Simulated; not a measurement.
# H5NSeSi: single points with varied inputs, part 2 of 2

Gaussian basis; the settings change from run to run.

### Step 6. HSE06/6-31G*

Set apart from the defaults: charge +1, multiplicity 2, atoms shaken by 0.03 Å, D4 dispersion, relativity set to scalar.

in.yaml reads:

```yaml
crystal:
  periodic: [false, false, false]
  atoms:
    - {symbol: N, position_ang: [-0.807594, 0.461125, -0.964050]}
    - {symbol: Si, position_ang: [0.532267, 0.469718, 0.073049]}
    - {symbol: Se, position_ang: [1.053861, -1.754569, 0.846738]}
    - {symbol: H, position_ang: [-0.886897, -0.006935, -1.819814]}
    - {symbol: H, position_ang: [-1.666996, 0.644851, -0.526856]}
    - {symbol: H, position_ang: [0.264014, 1.276059, 1.258443]}
    - {symbol: H, position_ang: [1.796618, 0.762639, -0.694849]}
    - {symbol: H, position_ang: [-0.125215, -1.824897, 1.669395]}
basis:
  gaussian: {orbitals: "6-31G*"}
total_charge: 1
magnetization: {spin_polarized: true, initial_magnetization: 1}
hamiltonian: {xc: {name: HSE06}, dispersion: d4, pseudopotentials: {relativity: scalar}}
output: {forces: true}
```

The run is started by

```bash
$ dft run in.yaml --threads 2 --pin off --events-out ev --progress --plain --max-ram 4352MiB
```

The program printed:

```text
Functional definition: HSE06
  name "HSE06"
  cite "Heyd, Scuseria & Ernzerhof, J. Chem. Phys. 118, 8207 (2003) doi:10.1063/1.1564060"
  cite "Krukau, Vydrov, Izmaylov & Scuseria, J. Chem. Phys. 125, 224106 (2006) doi:10.1063/1.2404663"
  cite "Heyd & Scuseria, J. Chem. Phys. 120, 7274 (2004) doi:10.1063/1.1668634"
  cite "Ernzerhof & Perdew, J. Chem. Phys. 109, 3313 (1998) doi:10.1063/1.476928"
  cite "Perdew, Burke & Ernzerhof, Phys. Rev. Lett. 77, 3865 (1996) doi:10.1103/PhysRevLett.77.3865"
  parent pbe
  parameter a = 0.25
  parameter omega = 0.11/bohr
  # The whole range is PBE's own exchange, as in plane waves. The composition of these papers is wPBEh.
  exchange = pbe_x - a*pbe_x_sr(omega) + a*exact_x_sr(omega)
  correlation = pbe_c
792 factors; integrals over basis functions are off by at most 1.0e-3 eV
98 factors; integrals over basis functions are off by at most 4.1e-7 eV
mean field evaluation 1: about -75380.7594 eV, gradient 5.3e1 eV
mean field evaluation 2: about -75322.8922 eV, gradient 9.2e1 eV
mean field evaluation 4: about -75391.7581 eV, gradient 9.8e0 eV
mean field evaluation 8: about -75392.2905 eV, gradient 8.4e-1 eV
mean field evaluation 16: about -75392.3021 eV, gradient 3.4e-3 eV
mean field evaluation 32: about -75391.7033 eV, gradient 2.3e0 eV
mean field -75392.30211177 eV, -2770.6159998698 hartree, gradient 3.6e-5 eV, S^2 0.756168; 3 other end points of the search recorded, 0 dependent functions left out
the calculation of the forces begins
reference -75392.30214455 eV, -2770.6160010743 hartree; 30, 29 occupied and 49, 50 virtual orbitals, 792 factors
Total energy: -75392.41291860 eV, -2770.6200719457 hartree
Relativity: scalar
Atom 0 at    -0.807594     0.461125    -0.964050 Å, force     1.211593     0.169291     1.346062 eV/Å
Atom 1 at     0.532267     0.469718     0.073049 Å, force     1.447018     0.407365    -0.788826 eV/Å
Atom 2 at     1.053861    -1.754569     0.846738 Å, force     0.532031     0.154990    -0.589852 eV/Å
Atom 3 at    -0.886897    -0.006935    -1.819814 Å, force    -0.091394    -0.736641    -1.640465 eV/Å
Atom 4 at    -1.666996     0.644851    -0.526856 Å, force    -1.732768     0.283549     0.402813 eV/Å
Atom 5 at     0.264014     1.276059     1.258443 Å, force    -0.106932     0.037517     0.290889 eV/Å
Atom 6 at     1.796618     0.762639    -0.694849 Å, force    -0.479807    -0.189841     0.393106 eV/Å
Atom 7 at    -0.125215    -1.824897     1.669395 Å, force    -0.779741    -0.126230     0.586273 eV/Å
Dipole moment:    -0.467147     0.195137    -0.064380 e Å
```

Run time: 5.5 s. Hardware: 2 threads of Arm Neoverse V1, shared host.

Largest force 1.819 eV/Å, ⟨S²⟩ 0.756.

### Step 7. rPW86-PBE/def2-SVP

This run has D4 dispersion.

in.yaml reads:

```yaml
crystal:
  periodic: [false, false, false]
  atoms:
    - {symbol: N, position_ang: [-0.823512, 0.520083, -0.938195]}
    - {symbol: Si, position_ang: [0.534811, 0.369673, 0.091303]}
    - {symbol: Se, position_ang: [1.079967, -1.724875, 0.848190]}
    - {symbol: H, position_ang: [-0.862786, 0.004890, -1.803646]}
    - {symbol: H, position_ang: [-1.741164, 0.608949, -0.531845]}
    - {symbol: H, position_ang: [0.272457, 1.254011, 1.251116]}
    - {symbol: H, position_ang: [1.763787, 0.751984, -0.643684]}
    - {symbol: H, position_ang: [-0.131359, -1.841816, 1.670862]}
basis:
  gaussian: {orbitals: def2-SVP}
hamiltonian: {xc: {name: rPW86-PBE}, dispersion: d4}
```

The command is unchanged.

The program printed:

```text
Functional definition: rPW86-PBE
  name "rPW86-PBE"
  cite "Murray, Lee & Langreth, J. Chem. Theory Comput. 5, 2754 (2009) doi:10.1021/ct900365q"
  cite "Perdew, Burke & Ernzerhof, Phys. Rev. Lett. 77, 3865 (1996) doi:10.1103/PhysRevLett.77.3865"
  parent pbe
  exchange = rpw86_x
  correlation = pbe_c
1004 factors; their error is unknown
mean field evaluation 1: about -74814.2837 eV, gradient 6.4e1 eV
mean field evaluation 2: about -74778.1914 eV, gradient 1.2e2 eV
mean field evaluation 4: about -74822.2524 eV, gradient 8.7e0 eV
mean field evaluation 8: about -74822.4511 eV, gradient 1.9e-1 eV
mean field evaluation 16: about -74822.3135 eV, gradient 2.0e-4 eV
mean field -74822.31354035 eV, -2749.6693062222 hartree, gradient 4.5e-5 eV, S^2 0.000000; 0 other end points of the search recorded, 0 dependent functions left out
reference -74822.31363351 eV, -2749.6693096456 hartree; 30, 30 occupied and 59, 59 virtual orbitals, 1004 factors
Total energy: -74822.49783095 eV, -2749.6760787768 hartree
```

Run time: 2.9 s. Hardware: 2 threads of Arm Neoverse V1, shared host.

### Step 8. PBE0-DH/x2c-TZVPPall

in.yaml, as its differences from that of step 7:

```diff
@@ -12,3 +12,4 @@
 basis:
-  gaussian: {orbitals: def2-SVP}
-hamiltonian: {xc: {name: rPW86-PBE}, dispersion: d4}
+  gaussian: {orbitals: x2c-TZVPPall}
+hamiltonian: {xc: {name: PBE0-DH}}
+output: {forces: true}
```

Launched as before.

The program printed:

```text
Functional definition: PBE0-DH
  name "PBE0-DH"
  cite "Brémond & Adamo, J. Chem. Phys. 135, 024106 (2011) doi:10.1063/1.3604569"
  cite "Perdew, Burke & Ernzerhof, Phys. Rev. Lett. 77, 3865 (1996) doi:10.1103/PhysRevLett.77.3865"
  parameter a = 1/2
  parameter c = 1/8
  exchange = (1 - a)*pbe_x + a*exact_x
  correlation = (1 - c)*pbe_c + c*(mp2_os + mp2_ss)
1135 factors; integrals over basis functions are off by at most 1.1e-3 eV
mean field evaluation 1: about -75566.3386 eV, gradient 4.6e1 eV
mean field evaluation 2: about -75566.4464 eV, gradient 4.6e1 eV
mean field evaluation 4: about -75570.4183 eV, gradient 3.3e0 eV
mean field evaluation 8: about -75570.4501 eV, gradient 4.0e-2 eV
mean field evaluation 16: about -75570.4501 eV, gradient 1.6e-5 eV
mean field -75570.45009111 eV, -2777.1628173576 hartree, gradient 6.5e-6 eV, S^2 0.000000; 0 other end points of the search recorded, 0 dependent functions left out
15 core orbitals not correlated: weight in the atoms' cores, before any rotation towards them, 1.000 or more for the frozen orbitals, at most 0.000 for the correlated occupied ones
reference -75570.45011025 eV, -2777.1628180608 hartree; 15, 15 occupied and 161, 161 virtual orbitals, 1135 factors
second order -20.70095751 eV of doubles, -0.00000000 eV of singles
the calculation of the forces begins
Total energy: -75573.03772994 eV, -2777.2579113304 hartree
Relativity: scalar
Atom 0 at    -0.823512     0.520083    -0.938195 Å, force    -0.036959    -0.086144     0.002542 eV/Å
Atom 1 at     0.534811     0.369673     0.091303 Å, force    -0.033482    -0.039308     0.003752 eV/Å
Atom 2 at     1.079967    -1.724875     0.848190 Å, force    -0.219622     0.136584     0.067278 eV/Å
Atom 3 at    -0.862786     0.004890    -1.803646 Å, force    -0.002927     0.102615     0.184873 eV/Å
Atom 4 at    -1.741164     0.608949    -0.531845 Å, force     0.188073    -0.030701    -0.086372 eV/Å
Atom 5 at     0.272457     1.254011     1.251116 Å, force     0.026126    -0.078684    -0.099478 eV/Å
Atom 6 at     1.763787     0.751984    -0.643684 Å, force    -0.105463    -0.034645     0.059701 eV/Å
Atom 7 at    -0.131359    -1.841816     1.670862 Å, force     0.184256     0.030284    -0.132296 eV/Å
Dipole moment:    -0.379559     0.062992    -0.119287 e Å
```

It took 16 s on 2 threads of Arm Neoverse V1, shared host; peak memory 0.6 GiB.

Largest force 0.267 eV/Å, dipole 1.93 D.

### Step 9. B3LYP/def2-mTZVP

Options: finite nuclei, D3(BJ) with three-body dispersion.

in.yaml, as its differences from that of step 8:

```diff
@@ -12,4 +12,3 @@
 basis:
-  gaussian: {orbitals: x2c-TZVPPall}
-hamiltonian: {xc: {name: PBE0-DH}}
-output: {forces: true}
+  gaussian: {orbitals: def2-mTZVP, nuclear_model: gaussian}
+hamiltonian: {xc: {name: B3LYP}, dispersion: d3bjatm}
```

The command is unchanged.

The program printed:

```text
Functional definition: B3LYP
  name "B3LYP"
  cite "Stephens, Devlin, Chabalowski & Frisch, J. Phys. Chem. 98, 11623 (1994) doi:10.1021/j100096a001"
  cite "Becke, Phys. Rev. A 38, 3098 (1988) doi:10.1103/PhysRevA.38.3098"
  cite "Lee, Yang & Parr, Phys. Rev. B 37, 785 (1988) doi:10.1103/PhysRevB.37.785"
  cite "Vosko, Wilk & Nusair, Can. J. Phys. 58, 1200 (1980) doi:10.1139/p80-159"
  parameter a0 = 0.2
  parameter ax = 0.72
  parameter ac = 0.81
  exchange = (1 - a0 - ax)*slater_x + ax*b88_x + a0*exact_x
  correlation = (1 - ac)*vwn_rpa_c + ac*lyp_c
845 factors; integrals over basis functions are off by at most 1.1e-3 eV
mean field evaluation 1: about -74794.4807 eV, gradient 6.3e1 eV
mean field evaluation 2: about -74778.4609 eV, gradient 9.8e1 eV
mean field evaluation 4: about -74801.7230 eV, gradient 5.0e0 eV
mean field evaluation 8: about -74801.8148 eV, gradient 1.6e-1 eV
mean field evaluation 16: about -74801.8149 eV, gradient 2.4e-5 eV
mean field -74801.81490278 eV, -2748.9159951861 hartree, gradient 2.4e-5 eV, S^2 0.000000; 0 other end points of the search recorded, 0 dependent functions left out
reference -74801.81515131 eV, -2748.9160043194 hartree; 30, 30 occupied and 62, 62 virtual orbitals, 845 factors
Total energy: -74802.12652309 eV, -2748.9274470213 hartree
```

Run time: 1.7 s. Hardware: 2 threads of Arm Neoverse V1, shared host.

### Step 10. B3LYP/6-31G

Set apart from the defaults: a grid of angular degree 47, D3(BJ) dispersion.

in.yaml, as its differences from that of step 9:

```diff
@@ -12,3 +12,4 @@
 basis:
-  gaussian: {orbitals: def2-mTZVP, nuclear_model: gaussian}
-hamiltonian: {xc: {name: B3LYP}, dispersion: d3bjatm}
+  gaussian: {orbitals: 6-31G, final_grid: {core_spheres: 20, valence_spheres: 16, degree: 47}}
+hamiltonian: {xc: {name: B3LYP}, dispersion: d3bj}
+output: {forces: true}
```

The command is unchanged.

The program printed:

```text
Functional definition: B3LYP
  name "B3LYP"
  cite "Stephens, Devlin, Chabalowski & Frisch, J. Phys. Chem. 98, 11623 (1994) doi:10.1021/j100096a001"
  cite "Becke, Phys. Rev. A 38, 3098 (1988) doi:10.1103/PhysRevA.38.3098"
  cite "Lee, Yang & Parr, Phys. Rev. B 37, 785 (1988) doi:10.1103/PhysRevB.37.785"
  cite "Vosko, Wilk & Nusair, Can. J. Phys. 58, 1200 (1980) doi:10.1139/p80-159"
  parameter a0 = 0.2
  parameter ax = 0.72
  parameter ac = 0.81
  exchange = (1 - a0 - ax)*slater_x + ax*b88_x + a0*exact_x
  correlation = (1 - ac)*vwn_rpa_c + ac*lyp_c
682 factors; integrals over basis functions are off by at most 3.0e-4 eV
mean field evaluation 1: about -74783.3763 eV, gradient 5.3e1 eV
mean field evaluation 2: about -74770.3596 eV, gradient 8.7e1 eV
mean field evaluation 4: about -74789.1109 eV, gradient 5.3e0 eV
mean field evaluation 8: about -74789.2541 eV, gradient 1.5e-1 eV
mean field evaluation 16: about -74789.2541 eV, gradient 4.1e-5 eV
mean field -74789.25414742 eV, -2748.4543959406 hartree, gradient 4.1e-5 eV, S^2 0.000000; 0 other end points of the search recorded, 0 dependent functions left out
the calculation of the forces begins
reference -74789.25437432 eV, -2748.4544042788 hartree; 30, 30 occupied and 31, 31 virtual orbitals, 682 factors
Total energy: -74789.56589571 eV, -2748.4658524787 hartree
Atom 0 at    -0.823512     0.520083    -0.938195 Å, force    -1.264050    -0.449738    -0.628397 eV/Å
Atom 1 at     0.534811     0.369673     0.091303 Å, force     1.097226     0.908700     0.383980 eV/Å
Atom 2 at     1.079967    -1.724875     0.848190 Å, force     0.586421    -1.000611     0.145667 eV/Å
Atom 3 at    -0.862786     0.004890    -1.803646 Å, force     0.056428     0.130889    -0.358388 eV/Å
Atom 4 at    -1.741164     0.608949    -0.531845 Å, force    -0.232438     0.299527     0.027809 eV/Å
Atom 5 at     0.272457     1.254011     1.251116 Å, force    -0.067790     0.169205     0.220023 eV/Å
Atom 6 at     1.763787     0.751984    -0.643684 Å, force     0.210226     0.097361    -0.123045 eV/Å
Atom 7 at    -0.131359    -1.841816     1.670862 Å, force    -0.386023    -0.155333     0.332351 eV/Å
Dipole moment:    -0.460326     0.112259    -0.086182 e Å
```

Run time: 2.5 s. Hardware: 2 threads of Arm Neoverse V1, shared host.

Largest force 1.482 eV/Å, dipole 2.31 D.

### Step 11. The runs in one table

```
               level  charge  multiplicity  geometry  functions  energy (eV)   time
   r2SCAN0/def2-SVPD       0             3   relaxed        125   -74781.583   21 s
PBE-QIDH/aug-cc-pVTZ       0             1    shaken        270   -74776.595   16 s
         wPBEh/6-31G       0             1   relaxed         61   -75396.302  1.9 s
 LC-wPBE/def2-mTZVPP       0             1   relaxed        112   -74788.604  2.3 s
        HSE06/6-31G*       1             2    shaken         79   -75392.413  5.5 s
  rPW86-PBE/def2-SVP       0             1   relaxed         89   -74822.498  2.9 s
PBE0-DH/x2c-TZVPPall       0             1   relaxed        191   -75573.038   16 s
    B3LYP/def2-mTZVP       0             1   relaxed         92   -74802.127  1.7 s
         B3LYP/6-31G       0             1   relaxed         61   -74789.566  2.5 s
```

### Step 12. What came out

This closing draws on all 2 parts.

| quantity | value |
| --- | --- |
| runs | 9 |
| quickest | B3LYP/def2-mTZVP, 1.7 s |
| slowest | r2SCAN0/def2-SVPD, 21 s |
| spread of total energies, same state and geometry | 784.4 eV |
| dipole, same state and geometry | 1.93 to 2.31 D |

In words: r2SCAN0/def2-SVPD took 12 times as long as B3LYP/def2-mTZVP. The jobs differ in tasks and options as well as level. The totals spread over 784 eV; they can't be compared across methods or bases. Some of these runs are scalar-relativistic and others not, which shifts the totals of all-electron atoms past neon by eV; core potentials, where a basis has them, take the core out of the total altogether. At the PBE0-D4/def2-TZVP geometry and in the same state, runs without warnings or point charges leave forces up to 1.51 eV/Å (wPBEh/6-31G). At that geometry and state the dipole changes by 20 % between the lowest and highest value.
